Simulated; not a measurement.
# RuO (singlet): correlated methods under varied settings

Aim: run RuO (singlet) at one geometry under a spread of methods and options, and see what each costs and gives.

Method: the settings change from run to run; program: unnamed code, Gaussian basis.

11 further runs of the same task are left out: 3 for a known fault of the program, 4 that didn't finish, 4 set aside as unsound or not needed.

## (1) The system

The geometry is a PBE0/def2-TZVP stationary point (not a proven minimum). No spin-orbit coupling is included. Elements past krypton take def2 core potentials.

2 atoms, charge 0, spin multiplicity 1.

Atoms are counted from 1 here; the program's logs count them from 0.

Bond lengths: Ru1–O2 1.615 Å.

Geometry (Å):

| atom | x (Å) | y (Å) | z (Å) |
| --- | --- | --- | --- |
| Ru1 | 0.0000 | 0.0000 | 0.0000 |
| O2 | 0.0000 | 0.0000 | 1.6146 |

## (2) CCSDT on RHF/def2-SVP

Input file in.yaml:

```yaml
crystal:
  periodic: [false, false, false]
  atoms:
    - {symbol: Ru, position_ang: [0.000000, 0.000000, 0.000000]}
    - {symbol: O, position_ang: [0.000000, 0.000000, 1.614600]}
basis:
  gaussian: {orbitals: def2-SVP}
magnetization: {spin_polarized: false}
correlation: {method: ccsdt, electrons: outside_noble_gas}
```

Launch:

```sh
dft run in.yaml --threads 1 --pin off --events-out ev --progress --plain --max-ram 2393MiB
```

The log of the run (excerpt; [...] marks lines left out):

```text
Functional definition: HF
  name "HF"
  cite "Fock, Z. Phys. 61, 126 (1930) doi:10.1007/BF01340294"
  parent pbe
[...]
786 factors; integrals over basis functions are off by at most 9.6e-8 eV
[...]
mean field -4591.10457807 eV, -168.7199812817 hartree, gradient 3.8e-6 eV, S^2 0.000000; 16 other end points of the search recorded, 0 dependent functions left out; unrestricted orbitals would lower it
[...]
determinant -4591.10457807 eV, -168.7199812817 hartree, with singles and doubles -4601.99108345 eV, -169.1200529753 hartree
determinant -4590.56361496 eV, -168.7001012539 hartree, with singles and doubles -4602.27009973 eV, -169.1303066344 hartree
determinant -4588.76281443 eV, -168.6339230551 hartree, with singles and doubles -4599.93193907 eV, -169.0443808148 hartree
determinant -4588.70309534 eV, -168.6317284189 hartree, with singles and doubles -4598.85619338 eV, -169.0048478900 hartree
determinant -4591.10457807 eV, -168.7199812817 hartree, with singles and doubles -4602.00393141 eV, -169.1205251292 hartree
determinant -4590.56361496 eV, -168.7001012539 hartree, with singles and doubles -4602.29356308 eV, -169.1311688967 hartree
[...]
unrestricted determinant -4592.66235737 eV, -168.7772286148 hartree, S^2 2.0838
5 core orbitals not correlated: weight in the atoms' cores, before any rotation towards them, 0.991 or more for the frozen orbitals, at most 0.006 for the correlated occupied ones
reference -4590.56361496 eV, -168.7001012539 hartree; 7, 7 occupied and 33, 33 virtual orbitals, 786 factors
second order -12.54117849 eV of doubles, -0.00000000 eV of singles
cycle   1  -10.00354231 eV  change     2.5e0 eV  update   3.5e-1
[...]
cycle  36  -12.65915737 eV  change    6.0e-7 eV  update   7.1e-7
Total energy: -4603.22277233 eV, -169.1653167067 hartree
```

It took 23 s on 1 thread of Arm Neoverse V2, shared host.

From the report: correlation -12.6592 eV; T1 0.067; largest double amplitude 0.12.

## (3) CISD/def2-SVP

Input file in.yaml:

```yaml
crystal:
  periodic: [false, false, false]
  atoms:
    - {symbol: Ru, position_ang: [0.000000, 0.000000, 0.000000]}
    - {symbol: O, position_ang: [0.000000, 0.000000, 1.614600]}
basis:
  gaussian: {orbitals: def2-SVP}
correlation: {active_space: {ras: {orbitals: [12, 0, 33], electrons: 24, max_holes: 2, max_particles: 2}, fixed_orbitals: true}}
scf: {lower_state_search: off}
```

Launched as before.

The log of the run:

```text
Functional definition: HF
  name "HF"
  cite "Fock, Z. Phys. 61, 126 (1930) doi:10.1007/BF01340294"
  parent pbe
  exchange = exact_x
  correlation = 0
these checks for a lower state are left out or cut short: stability, starts, cluster_reference, orbital_swaps, neighbouring_geometries, increment
462 factors; integrals over basis functions are off by at most 1.3e-3 eV
mean field evaluation 1: about -4589.5272 eV, gradient 2.0e1 eV
mean field evaluation 2: about -4589.5410 eV, gradient 2.0e1 eV
mean field evaluation 4: about -4590.3157 eV, gradient 9.2e0 eV
mean field evaluation 8: about -4590.5524 eV, gradient 5.7e-1 eV
mean field evaluation 16: about -4590.5635 eV, gradient 2.5e-6 eV
mean field -4590.56348134 eV, -168.7000963435 hartree, gradient 2.5e-6 eV, S^2 0.000000; 0 other end points of the search recorded, 0 dependent functions left out
reference -4590.56348134 eV, -168.7000963435 hartree; 12, 12 occupied and 33, 33 virtual orbitals, 462 factors
state -4604.27589278 eV, -169.2040181695 hartree
Total energy: -4604.27589278 eV, -169.2040181695 hartree
Checks for a lower state left out: stability, starts, cluster_reference, orbital_swaps, neighbouring_geometries, increment
```

Run time: 7.5 s. Hardware: 1 thread of Arm Neoverse V2, shared host.

From the report: 59,589 determinants.

## (4) CISD/def2-SVP

Input file in.yaml:

```yaml
crystal:
  periodic: [false, false, false]
  atoms:
    - {symbol: Ru, position_ang: [0.000000, 0.000000, 0.000000]}
    - {symbol: O, position_ang: [0.000000, 0.000000, 1.614600]}
basis:
  gaussian: {orbitals: def2-SVP, fitting: {mean_field: def2-universal-jkfit}}
correlation: {active_space: {ras: {orbitals: [11, 0, 33], electrons: 22, max_holes: 2, max_particles: 2}, fixed_orbitals: true}}
scf: {lower_state_search: off}
```

Same command.

The log of the run:

```text
Functional definition: HF
  name "HF"
  cite "Fock, Z. Phys. 61, 126 (1930) doi:10.1007/BF01340294"
  parent pbe
  exchange = exact_x
  correlation = 0
these checks for a lower state are left out or cut short: stability, starts, cluster_reference, orbital_swaps, neighbouring_geometries, increment
332 factors; integrals over basis functions are off by at most 9.5e-2 eV
mean field evaluation 1: about -4589.5404 eV, gradient 2.0e1 eV
mean field evaluation 2: about -4589.8912 eV, gradient 1.6e1 eV
mean field evaluation 4: about -4590.4994 eV, gradient 1.8e0 eV
mean field evaluation 8: about -4590.5617 eV, gradient 2.2e-2 eV
mean field -4590.56168755 eV, -168.7000304231 hartree, gradient 2.8e-6 eV, S^2 0.000000; 0 other end points of the search recorded, 0 dependent functions left out
reference -4590.56168755 eV, -168.7000304231 hartree; 12, 12 occupied and 33, 33 virtual orbitals, 332 factors
state -4604.22865710 eV, -169.2022822901 hartree
Total energy: -4604.22865710 eV, -169.2022822901 hartree
Checks for a lower state left out: stability, starts, cluster_reference, orbital_swaps, neighbouring_geometries, increment
```

Wall time 5.5 s (1 thread of Arm Neoverse V2, shared host).

From the report: 49,532 determinants.

## (5) CISD/def2-SVP

Input file in.yaml:

```yaml
crystal:
  periodic: [false, false, false]
  atoms:
    - {symbol: Ru, position_ang: [0.000000, 0.000000, 0.000000]}
    - {symbol: O, position_ang: [0.000000, 0.000000, 1.614600]}
basis:
  gaussian: {orbitals: def2-SVP}
hamiltonian: {pseudopotentials: {relativity: scalar}}
correlation: {active_space: {ras: {orbitals: [7, 0, 33], electrons: 14, max_holes: 2, max_particles: 2}, fixed_orbitals: true}}
accuracy: high
scf: {lower_state_search: off}
output: {forces: true}
```

The command is unchanged.

The log of the run (excerpt; [...] marks lines left out):

```text
Functional definition: HF
  name "HF"
  cite "Fock, Z. Phys. 61, 126 (1930) doi:10.1007/BF01340294"
  parent pbe
[...]
857 factors; integrals over basis functions are off by at most 3.5e-9 eV
[...]
mean field -4592.43929933 eV, -168.7690313831 hartree, gradient 4.9e-8 eV, S^2 0.000000; 2 other end points of the search recorded, 0 dependent functions left out
reference -4592.43929933 eV, -168.7690313831 hartree; 12, 12 occupied and 33, 33 virtual orbitals, 857 factors
state -4602.20468802 eV, -169.1279027985 hartree
[...]
Total energy: -4602.20468802 eV, -169.1279027985 hartree
Relativity: scalar
Atom 0 at     0.000000     0.000000     0.000000 Å, force    -0.000000    -0.000000    -3.170118 eV/Å
Atom 1 at     0.000000     0.000000     1.614600 Å, force     0.000000     0.000000     3.170118 eV/Å
Dipole moment:     0.000000    -0.000000    -0.833226 e Å
Checks for a lower state left out: starts, cluster_reference, orbital_swaps, neighbouring_geometries, increment
```

Wall time 3.4 s (1 thread of Arm Neoverse V2, shared host).

From the report: 38,044 determinants.

## (6) CCSD/def2-SVP

Input file in.yaml:

```yaml
crystal:
  periodic: [false, false, false]
  atoms:
    - {symbol: Ru, position_ang: [0.000000, 0.000000, 0.000000]}
    - {symbol: O, position_ang: [0.000000, 0.000000, 1.614600]}
basis:
  gaussian: {orbitals: def2-SVP}
magnetization: {spin_polarized: true, initial_magnetization: 0}
hamiltonian: {xc: {name: PBE0}}
correlation: {method: ccsd, electrons: valence}
accuracy: high
scf: {lower_state_search: off}
```

Launched as before.

The log of the run (excerpt; [...] marks lines left out):

```text
Functional definition: PBE0
  name "PBE0"
  cite "Adamo & Barone, J. Chem. Phys. 110, 6158 (1999) doi:10.1063/1.478522"
  cite "Perdew, Burke & Ernzerhof, Phys. Rev. Lett. 77, 3865 (1996) doi:10.1103/PhysRevLett.77.3865"
  parent pbe
[...]
857 factors; integrals over basis functions are off by at most 3.5e-9 eV
[...]
mean field -4621.38913108 eV, -169.8329180772 hartree, gradient 5.7e-8 eV, S^2 1.625560; 0 other end points of the search recorded, 0 dependent functions left out
1 core orbitals not correlated: weight in the atoms' cores, before any rotation towards them, 1.000 or more for the frozen orbitals, at most 0.000 for the correlated occupied ones
reference -4591.57459405 eV, -168.7372540502 hartree; 11, 11 occupied and 33, 33 virtual orbitals, 857 factors
second order -17.05165962 eV of doubles, -0.52987060 eV of singles
cycle   1  -13.08997626 eV  change     4.4e0 eV  update   3.5e-1
[...]
cycle  65  -15.10977946 eV  change   -1.7e-9 eV  update   1.5e-9
Total energy: -4606.68437351 eV, -169.2925282037 hartree
Checks for a lower state left out: stability, starts, cluster_reference, orbital_swaps, neighbouring_geometries, increment
```

Run time: 20 s. Hardware: 1 thread of Arm Neoverse V2, shared host.

From the report: ⟨S²⟩ of the determinant 1.626 (pure singlet: 0.00); correlation -15.1098 eV; T1 0.043; largest double amplitude 0.07. The determinant is far from a pure spin state, so its energy mixes those of several spin states (harmless only where they are near-degenerate, as at dissociation). The orbitals are Kohn-Sham ones, so correlation energy and T1 don't compare with those on Hartree-Fock orbitals.

## (7) All runs side by side

| level | correlated | functions | energy (eV) | time |
| --- | --- | --- | --- | --- |
| CCSDT on RHF/def2-SVP | outside noble gas | 45 | -4603.2228 | 23 s |
| CISD/def2-SVP | all | 45 | -4604.2759 | 7.5 s |
| CISD/def2-SVP | valence | 45 | -4604.2287 | 5.5 s |
| CISD/def2-SVP (relativity set) | outside noble gas | 45 | -4602.2047 | 3.4 s |
| CCSD/def2-SVP (on PBE0 orbitals) | valence | 45 | -4606.6844 | 20 s |

## (8) What came out

```
quantity                                  value
    runs                                      5
quickest  CISD/def2-SVP (relativity set), 3.4 s
 slowest            CCSDT on RHF/def2-SVP, 23 s
```

**Reading.** Total energies in different bases, with other cores or another treatment of relativity can't be set against each other. CCSDT on RHF/def2-SVP took 7 times as long as CISD/def2-SVP (relativity set); the jobs differ in more than the method.
